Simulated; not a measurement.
**EuPtGe3 (I4mm): electronic structure**

What is the electronic structure of EuPtGe3 (I4mm) at the cell found before?

Computed with an electronic-structure code (DFT PBE+U (U_eff = 6 eV on Eu 4f), scalar-relativistic, plane waves, PAW, unless a step's input says otherwise).

**The experiment to reproduce.**

“Antiferromagnetic ordering in EuPtGe3 single crystal”, 2010, arxiv:1011.4876 reports, for a bulk crystal of EuPtGe3: lattice constant a 4.4754 Å.

How close the calculation comes is told below.

## Step 1: The structure to begin with

The structure is tetragonal, space group I4mm (No. 107). Conventional cell: a = 4.526 Å, b = 4.526 Å, c = 10.197 Å, α = 90.00°, β = 90.00°, γ = 90.00°. Eu (site symmetry 4mm) is surrounded by 12 Ge at 3.35 to 3.46 Å and 5 Pt at 3.53 to 3.60 Å. Ge (site symmetry 4mm) is surrounded by 1 Pt at 2.48 Å and 4 Ge at 2.72 Å. Ge (site symmetry 2mm) is surrounded by 2 Pt at 2.52 Å and 2 Ge at 2.72 Å. Around Pt (site symmetry 4mm) lie 5 Ge at 2.48 to 2.52 Å.

As a file:

```xyz
10
Lattice="4.5260 0.0000 0.0000 0.0000 4.5260 0.0000 0.0000 0.0000 10.1970" Properties=species:S:1:pos:R:3 pbc="T T T"
Eu    0.0000    0.0000    0.0009
Ge    0.0000    0.0000    4.1237
Ge    0.0000    2.2630    2.6205
Ge    2.2630    0.0000    2.6205
Pt    0.0000    0.0000    6.6005
Eu    2.2630    2.2630    5.0994
Ge    2.2630    2.2630    9.2221
Ge    2.2630    4.5260    7.7190
Ge    4.5260    2.2630    7.7190
Pt    2.2630    2.2630   11.6990
```

The moments start at Eu 7.63, -7.63 μB.

## Step 2: Bands and density of states at the final cell

input.yaml reads:

```yaml
crystal:
  lattice:
    - [4.525970692, 0.0, 0.0]
    - [0.0, 4.525970692, 0.0]
    - [0.0, 0.0, 10.1969631159]
  atoms:
    - { symbol: Eu, position: [0.0, 0.0, 9.17899e-05], spin: 7.63 }
    - { symbol: Ge, position: [0.0, 0.0, 0.404401617] }
    - { symbol: Ge, position: [0.0, 0.5, 0.2569883173] }
    - { symbol: Ge, position: [0.5, 0.0, 0.2569883173] }
    - { symbol: Pt, position: [0.0, 0.0, 0.6472999579] }
    - { symbol: Eu, position: [0.5, 0.5, 0.5000917897], spin: -7.63 }
    - { symbol: Ge, position: [0.5, 0.5, 0.9044016172] }
    - { symbol: Ge, position: [0.5, 1.0, 0.7569883178] }
    - { symbol: Ge, position: [1.0, 0.5, 0.7569883178] }
    - { symbol: Pt, position: [0.5, 0.5, 1.1472999578] }
basis:
  ecutwfc: 420
  ecutrho_ratio: 4
kpoints:
  mp_grid: { grid: [10, 10, 4] }
  band_path:
    path:
      - [[0.0, 0.0, 0.0], [0.5, 0.5, 0.0], [0.5, 0.5, 0.5], [0.5, 0.0, 0.5], [0.0, 0.0, 0.0], [0.0, 0.0, 1.0], [0.40149647, 0.0, 1.0]]
      - [[0.59850353, 0.0, 0.0], [0.0, 0.0, 0.0]]
      - [[0.5, 0.5, 0.0], [0.59850353, 0.40149647, 0.0]]
      - [[0.40149647, 0.40149647, 1.0], [0.0, 0.0, 1.0]]
    npoints: 10
hamiltonian:
  xc: pbe
  hubbard: { sites: [{ species: Eu, l: f, u_eff: 6.0 }] }
scf:
  occupations: { method: gaussian, width: 0.05 }
  lower_state_search: "off"
  n_extra_bands: 48
output:
  forces: true
  stress: true
  eigenvalues: true
  populations: true
  hubbard: { sites: [{ species: Eu, l: f }] }
  dos: { projected: true, de: 0.02, nscf_kmesh: { grid: [15, 15, 6] } }
  bader: false
magnetization:
  spin_polarized: true
checkpoint:
  read: start.run
  write: ck
  compress: false
  write_wavefunctions: false
  write_every: 100000
```

The run starts from a saved state of the same cell, the folder start.run.

Command:

```sh
$ dft run input.yaml --threads 8 --pin off --max-ram 22528MiB --backend cpu --events-out ev --progress --plain --runs-dir out
```

Log:

```text
Warning: RAYON_NUM_THREADS=8 ignored (pool sized by the plan → 8); use --threads N
Eu: projections on atomic orbitals take those of the free atom [Kr 4d10] 4f7 5s2 5p6 5d0 6s2, of charge +0.00 (hamiltonian.pseudopotentials.projection_atoms); the dataset's partial waves leave at most 1.0e-3 of an orbital's norm unspanned inside its sphere
Ge: projections on atomic orbitals take those of the free atom [Ar] 3d10 4s2 4p2, of charge +0.00 (hamiltonian.pseudopotentials.projection_atoms); the dataset's partial waves leave at most 1.2e-6 of an orbital's norm unspanned inside its sphere
Pt: projections on atomic orbitals take those of the free atom [Kr 4d10 4f14] 5s2 5p6 5d9 6s1, of charge +0.00 (hamiltonian.pseudopotentials.projection_atoms); the dataset's partial waves leave at most 9.1e-5 of an orbital's norm unspanned inside its sphere
scf.n_extra_bands = 48 over 77 filled bands (N_el = 154.0): the run solves 125 bands
Engine: dft, x86_64-unknown-linux-gnu
Pseudopotentials: kind: paw
Pseudopotential: Eu, paw, valence charge 17, recommended cutoff 420 eV (normal), Eu.paw
Pseudopotential: Ge, paw, valence charge 14, recommended cutoff 420 eV (normal), Ge.paw
Pseudopotential: Pt, paw, valence charge 18, recommended cutoff 420 eV (normal), Pt.paw
Functional definition: PBE
  parameter kappa = 0.804
  parameter beta = 0.06672455060314922
  exchange = pbe_x(kappa = kappa, mu = beta*pi^2/3)
  correlation = pbe_c(beta = beta)
Crystal: 10 atoms, lattice volume = 208.879 Å³
Basis set: ecut = 420 eV, 4091 PW (Γ), exchange–correlation on 64×64×144 points (8 copies of the dense FFT grid, shifted against one another)
Bands: 125, of which v1, the nominal top of the filled ones, is band 77 counted from 1 (76 counted from 0)
Symmetry: 8 space group operations
Space group: P4mm (ITA 99), of the structure as read, at distance tolerance 5.9e-5 Å
Magnetic group: BNS 99.170 (UNI 830), of the structure as read, at distance tolerance 5.9e-5 Å
k-points: 63 of 400 (time reversal used)
Non-local potential: Eu, projectors of the file, l = 0: 3, l = 1: 2, l = 2: 2, l = 3: 3
Non-local potential: Ge, projectors of the file, l = 0: 2, l = 1: 2, l = 2: 3, l = 3: 1
Non-local potential: Pt, projectors of the file, l = 0: 3, l = 1: 2, l = 2: 2, l = 3: 1
PAW form: soft (Blöchl's): semilocal exchange-correlation on the pseudo side does not see the compensation charge
PAW one-centre angular grid: Eu, 590 points (default); XC on 64 Gauss nodes
PAW one-centre angular grid: Ge, 590 points (default); XC on 64 Gauss nodes
PAW one-centre angular grid: Pt, 590 points (default); XC on 64 Gauss nodes
Initial density: read from a saved state, or passed on in memory by an earlier SCF of this step, an earlier step, the calling program or the single point that the run made first
Stability of the state it starts from, as read at its close in the collinear treatment: not read negative (Ritz values of 1 − χ₀K, real part plus size of imaginary part, from 1.1 to 1.5, by its mixing steps under the symmetry group of the SCF that read it); nothing settles its magnetic order
Starting moments: Σ|m| = 15.26 μB on 2 of 10 sites; this step starts from the density that it was given
Initial wavefunctions: pseudopotential atomic-orbital guess
Functional: x = pbe(κ = 0.804, μ = 0.2195149727645171), c = pbe(β = 0.06672455060314922)
the translation (0.5, 0.5, 0.5) carries every atom to within crystal.symmetry.tolerance of an atom of its element with the starting moment reversed, but both spin channels are solved: the run starts from a saved state that isn't shown to keep it, or this solve from the single point that its walk made first
iter 1 solved again at ethr=4.38e-8 eV; its pass at ethr=3.10e-3 eV (dr2=6.75e-5 eV) is discarded
SCF iter   1: F=—  HF=-68354.885847 eV  |F-HF|=—  |Δ(HF+E_count)|=         —  Δρ=1.52e-7 (↑1.51e-7 ↓1.52e-7)  dr2=1.28e-10  dr2_m=7.06e-12  M=0.000 μB ∫|m|=14.361 μB  β_m=0.30  ethr=4.38e-8  ⟨swp⟩=5.4  Hψ=117300  notcnv=0  defer=1
eigensolver tolerance schedule: the retry pair's looser diagonalisation over-reported the residual by 526078.00 of it (diagonalisation noise at an unbounded share of the residual, at the tolerance the schedule requests for it); recorded, not acted on — ethr = c·dr2/N_el stays at c = 1.0e-1
preconditioner: auto → Kerker (q_TF=auto, 2.593 Å⁻¹)  [metal: Δε(μ)=0.038 eV  Ē_g=21.865 eV  σ=0.050 eV  W_gap=0.39  n_scr=56 (ndim 8)  ℏωp=29.7 eV  f_vac=0.000  D(μ)=1.47/eV (n_scr^D=2)]
spin=Collinear: Kerker preconditioning applied to the charge; magnetization (m = ρ↑ − ρ↓) channel mixes plain (no charge-response kernel on spin).
SCF iter   2: F=-68354.885847 eV  HF=-68354.885847 eV  |F-HF|=1.46e-11  |Δ(HF+E_count)|=   6.31e-7  Δρ=6.90e-8 (↑6.81e-8 ↓6.90e-8)  dr2=3.65e-11  dr2_m=8.71e-13  M=0.000 μB ∫|m|=14.361 μB  ethr=1.00e-12  ⟨swp⟩=10.3  Hψ=71358  notcnv=0
SCF 1 converged in 2 iterations: F = -68354.885847 eV  dr2 = 3.65e-11
NSCF: frozen V_eff on 94 k-points
the translation (0.5, 0.5, 0.5) carries every atom to within crystal.symmetry.tolerance of an atom of its element with the starting moment reversed, but both spin channels are solved: the SCF whose density it solves on was not solved under it
NSCF: frozen V_eff on 144 k-points
the translation (0.5, 0.5, 0.5) carries every atom to within crystal.symmetry.tolerance of an atom of its element with the starting moment reversed, but both spin channels are solved: the SCF whose density it solves on was not solved under it
SCF converged after 2 iterations
Magnetization: 0.0000 μB (77.0000 up, 77.0000 down)
Absolute magnetization: 14.3627 μB (∫|ρ↑−ρ↓|, with the PAW one-centre terms)
Spin contamination: 7.0513 ħ² per cell (⟨S²⟩ above its minimum at these occupations)
Per-site moments (μB) at R_I (Å): [(6.940246758750145, 1.3801372071195837), (0.0045408456541411145, 1.0216904870166241), (0.004964126715589144, 1.0412760329780855), (0.0049641267155893344, 1.0412760329780855), (0.007040750839571647, 1.0216904870166241), (-6.940246763750191, 1.3801372071195837), (-0.004540844516590786, 1.0216904857547504), (-0.004964120096717502, 1.0412760337235796), (-0.004964120096717717, 1.0412760337235796), (-0.007040753463885386, 1.0216904857547504)]
Free energy (F): -68354.885847 eV
Harris-Foulkes:  -68354.885847 eV  (|F-HF|=1.46e-11)
Internal energy: -68354.884008 eV  (E = F + TS)
E sigma→0 (E₀):  -68354.884927 eV
Entropy (-TS):   -0.001839 eV (-0.184 meV/atom)
Fermi energy:    13.003256 eV
--- Per-component energies (eV) ---
  E_band       = -1125.202881
  E_kinetic    = 2644.802643
  E_local      = -21121.842186  (includes V_loc(G=0)·N_el)
  E_nonlocal   = 3860.881013
  E_hartree    = 8915.581722
  E_xc         = -1333.765895
  E_vxc        = -1402.246494  (∫ρ·V_xc dr)
  E_hubbard    = 0.287264  (on-site DFT+U / exact-exchange correction)
  E_vhub       = -41.287203  (the Hubbard potential's part of the band-sum identity)
  E_paw        = -43803.523499  (= ΣΔE_a)
  E_vpaw       = -2896.675752  (= ΣTr[D̂ρ^β])
  E_aug_tail   = 0.002230  (compensation charges beyond the density's cutoff)
  E_ewald      = -17517.307300
  E_smearing   = -0.001839  (= −TS)
  E_closure    = 0.000000  (closes the sum)
  Σ components = -68354.885847   (vs F -68354.885847, Δ=0.00e0)
--- Forces (eV/Å), atoms counted from 1 ---
  atom   1  Eu    -0.00000000     0.00000000    -0.00204128
  atom   2  Ge     0.00000000     0.00000000    -0.00190624
  atom   3  Ge    -0.00000000     0.00000000     0.00117119
  atom   4  Ge    -0.00000000     0.00000000     0.00117119
  atom   5  Pt    -0.00000000     0.00000000     0.00160419
  atom   6  Eu    -0.00000000     0.00000000    -0.00204132
  atom   7  Ge     0.00000000     0.00000000    -0.00190625
  atom   8  Ge    -0.00000000     0.00000000     0.00117117
  atom   9  Ge    -0.00000000     0.00000000     0.00117117
  atom  10  Pt    -0.00000000     0.00000000     0.00160422
  max |Σ_I F_I| component: 1.98e-6 eV/Å
--- Stress (GPa, compression-positive) ---
        0.012948       0.000000       0.000000
        0.000000       0.012948       0.000000
        0.000000       0.000000       0.014181
  P = ⅓ Tr σ = 0.0134 GPa (0.134 kbar)
--- Band table (eV; the first three rows and the last of 126) ---
  k-point 0 ↑: bands = ["-85.7864", "-85.7828", "-40.0223", "-40.0223", "-40.0169", "-40.0169", "-40.0140", "-40.0106", "-27.4766", "-24.3382", "-11.6534", "-11.6518", "-11.6499", "-11.6489", "-11.6236", "-11.6220", "-11.6176", "-11.6176", "-11.6154", "-11.6154", "-11.5619", "-11.5610", "-11.5548", "-11.5523", "-11.5414", "-11.5414", "-11.5414", "-11.5414", "-11.5335", "-11.5319", "-11.4662", "-11.4650", "-11.4516", "-11.4497", "-11.4303", "-11.4292", "-11.4184", "-11.4184", "-11.4172", "-11.4172", "-6.4246", "-6.3252", "-6.3252", "-4.1280", "-3.9841", "-3.9841", "1.0899", "1.6974", "4.4885", "5.5016", "5.6373", "5.7994", "8.0068", "8.0068", "8.3430", "8.3570", "8.3570", "9.0486", "9.5132", "9.5587", "9.8285", "9.8930", "10.1672", "10.1672", "10.3605", "10.9455", "10.9455", "10.9926", "11.0166", "11.0734", "11.0734", "11.1377", "11.1788", "11.1788", "12.3809", "13.4569", "13.4569", "13.9376", "14.0815", "14.7471", "14.7471", "14.9445", "15.0379", "15.3091", "15.9150", "15.9150", "16.2174", "16.4137", "17.1149", "17.1846", "17.1846", "17.2168", "17.6739", "18.0185", "18.2395", "18.2395", "18.7758", "18.7758", "19.2870", "19.7849", "20.1190", "21.0713", "21.4553", "21.5841", "21.5841", "21.6476", "21.7499", "21.7499", "21.7877", "22.0373", "22.6128", "22.6128", "22.7403", "23.0721", "23.7085", "23.7085", "23.8813", "24.6661", "24.8387", "24.8387", "25.1274", "25.3611", "25.3611", "25.5741", "26.8926"]
[... 3 lines left out ...]
Occupation matrices written to <dir>
--- Löwdin populations: 10 sites ---
  site symbol       q [e]    m [muB]
     0     Eu     16.9473     7.1081
     1     Ge     14.1056     0.0024
     2     Ge     14.0803     0.0094
     3     Ge     14.0803     0.0094
     4     Pt     17.5918     0.0091
     5     Eu     16.9473    -7.1081
     6     Ge     14.1056    -0.0024
     7     Ge     14.0803    -0.0094
     8     Ge     14.0803    -0.0094
     9     Pt     17.5918    -0.0091
  spilling = 0.002528 (of n_electrons = 154.000000)
--- Occupation matrices: 2 shells (run DFT+U table (all-electron-ortho-atomic); ε = 1.08e-5) ---
  Eu0 f_4F: site group C4v (4mm)
  Eu0 f_4F up     Tr n = 6.9644  λ = 0.992 0.993 0.993 0.995 0.996 0.997 0.997  [xyz 1.00 B2(1.00) | 2× xz2 0.28 E(1.00) | z(x2-y2) 1.00 B1(1.00) | z3 1.00 A1(1.00) | 2× x(x2-3y2) 0.28 E(1.00)]
  Eu0 f_4F dn     Tr n = 0.0125  λ = 0.001 0.001 0.002 0.002 0.002 0.002 0.002  [2× xz2 0.34 E(1.00) | 2× x(x2-3y2) 0.34 E(1.00) | xyz 1.00 B2(1.00) | z3 1.00 A1(1.00) | z(x2-y2) 1.00 B1(1.00)]
  Eu5 f_4F: site group C4v (4mm)
  Eu5 f_4F up     Tr n = 0.0125  λ = 0.001 0.001 0.002 0.002 0.002 0.002 0.002  [2× xz2 0.34 E(1.00) | 2× x(x2-3y2) 0.34 E(1.00) | xyz 1.00 B2(1.00) | z3 1.00 A1(1.00) | z(x2-y2) 1.00 B1(1.00)]
  Eu5 f_4F dn     Tr n = 6.9644  λ = 0.992 0.993 0.993 0.995 0.996 0.997 0.997  [xyz 1.00 B2(1.00) | 2× xz2 0.28 E(1.00) | z(x2-y2) 1.00 B1(1.00) | z3 1.00 A1(1.00) | 2× x(x2-3y2) 0.28 E(1.00)]
  Tr n, λ and their labels are of the run-group-symmetrised matrices; stabiliser: 16 of 32 elements of G0×{1,Θ} (closed), max defect 4.6e-10 at τ = 2.3e-6
```

It took 2.9 min on 8 threads of Intel Xeon Platinum 8259CL at 2.50GHz (Skylake/Cascade Lake), shared host; peak memory 6.5 GiB.

Read off: volume 20.888 Å³/atom, pressure 0.01 GPa, a metal on this mesh, moments in the atoms' spheres Eu 6.94, -6.94 μB.

Levels next to the Fermi level at the named points, in eV from the Fermi level:

```tsv
point	filled	empty
Γ ↑	-1.82 -1.82 -0.62	0.45 0.45 0.93
X ↑	-1.97 -1.97 -1.89	2.10 2.26 3.09
P ↑	-1.95 -1.85 -1.83	1.28 1.53 3.25
N ↑	-1.15 -0.14 -0.08	0.20 0.25 1.17
M ↑	-1.82 -1.82 -0.62	0.45 0.45 0.93
S ↑	-1.03 -0.44 -0.13	0.67 1.13 1.40
S0 ↑	-1.03 -0.44 -0.13	0.67 1.13 1.40
R ↑	-1.84 -1.80 -1.47	2.02 2.21 2.51
G ↑	-1.84 -1.80 -1.47	2.02 2.21 2.51
Γ ↓	-1.82 -1.82 -0.62	0.45 0.45 0.93
X ↓	-1.97 -1.97 -1.89	2.10 2.26 3.09
P ↓	-1.95 -1.85 -1.83	1.28 1.53 3.25
N ↓	-1.15 -0.14 -0.08	0.20 0.25 1.17
M ↓	-1.82 -1.82 -0.62	0.45 0.45 0.93
S ↓	-1.03 -0.44 -0.13	0.67 1.13 1.40
S0 ↓	-1.03 -0.44 -0.13	0.67 1.13 1.40
R ↓	-1.84 -1.80 -1.47	2.02 2.21 2.51
G ↓	-1.84 -1.80 -1.47	2.02 2.21 2.51
```

Bands that cross the Fermi level on the path (counted from 0), with the number of crossings: 75 ↑: 5, 76 ↑: 11, 77 ↑: 6, 75 ↓: 5, 76 ↓: 11, 77 ↓: 6.

States per cell in windows of 1 eV (zero at the Fermi level), total and by projection:

```tsv
from	to	up	down	Ge 4p	Pt 5d	Eu 5d	Eu 4f	Ge 4s
-7	-6	0.05	0.05	0.02	0.02	0.00	0.00	0.05
-6	-5	1.01	1.01	1.01	0.63	0.07	0.01	0.07
-5	-4	5.29	5.29	3.27	6.39	0.27	0.05	0.16
-4	-3	4.29	4.29	1.75	5.79	0.30	0.12	0.30
-3	-2	8.11	8.11	2.52	2.39	0.45	10.21	0.36
-2	-1	4.34	4.34	2.70	1.13	0.71	3.44	0.42
-1	0	1.86	1.86	1.98	0.54	0.57	0.10	0.31
0	1	1.44	1.44	1.63	0.36	0.36	0.04	0.28
1	2	2.39	2.39	1.87	0.47	1.09	0.02	0.74
2	3	3.27	3.27	2.50	0.40	2.22	0.03	0.68
3	4	3.49	3.49	2.63	0.27	2.69	0.03	0.45
4	5	3.48	3.48	1.99	0.17	3.05	0.04	0.32
5	6	3.40	3.40	2.23	0.14	2.74	0.06	0.27
```

Below -7 eV the file holds 8.4 more states, down to its end at -10 eV.

The projection uses the shells of the potentials' files: it has no valence p orbitals on Eu, Pt, so such weight is missing from the shares.

How the shells are filled (orbitals counted by the eigenvalues of the occupation matrices):

```tsv
shell	channel	electrons	over 0.8	0.2 to 0.8	under 0.2
Eu 4f (atom 1)	up	6.96	7	0	0
Eu 4f (atom 1)	down	0.01	0	0	7
Eu 4f (atom 6)	up	0.01	0	0	7
Eu 4f (atom 6)	down	6.96	7	0	0
```

Spin moments on the atoms, as numbers (put along z; the direction is arbitrary without spin–orbit coupling):

```tsv
atom	x (μB)	y (μB)	z (μB)
Eu1	0.00	0.00	6.94
Eu6	0.00	0.00	-6.94
```

## Step 3: Results

| quantity | value |
| --- | --- |
| pressure | 0.01 GPa |
| gap | none (metal) |
| states at the Fermi level | 3.0 per eV per cell |
| spin moments in spheres | Eu 6.94, -6.94 μB |

In words: Only this one magnetic order is considered here. Bands cross the Fermi level, so it is a metal at this level; the largest share of the states at the Fermi level is Ge 4p (59 % of the projected weight). Measured lattice constant a of EuPtGe3: 4.4754 Å (“Antiferromagnetic ordering in EuPtGe3 single crystal”, 2010, arxiv:1011.4876). This calculation gives 4.526 Å (+1.1 %). The calculation is for 0 K without zero-point motion. With a Hubbard U or exact exchange the result depends on the state in which the open shell ends, and a lower one can't be excluded. Spin–orbit coupling is left out, though the cell holds Pt; in elements this heavy it can shift levels and gaps by tenths of an eV.
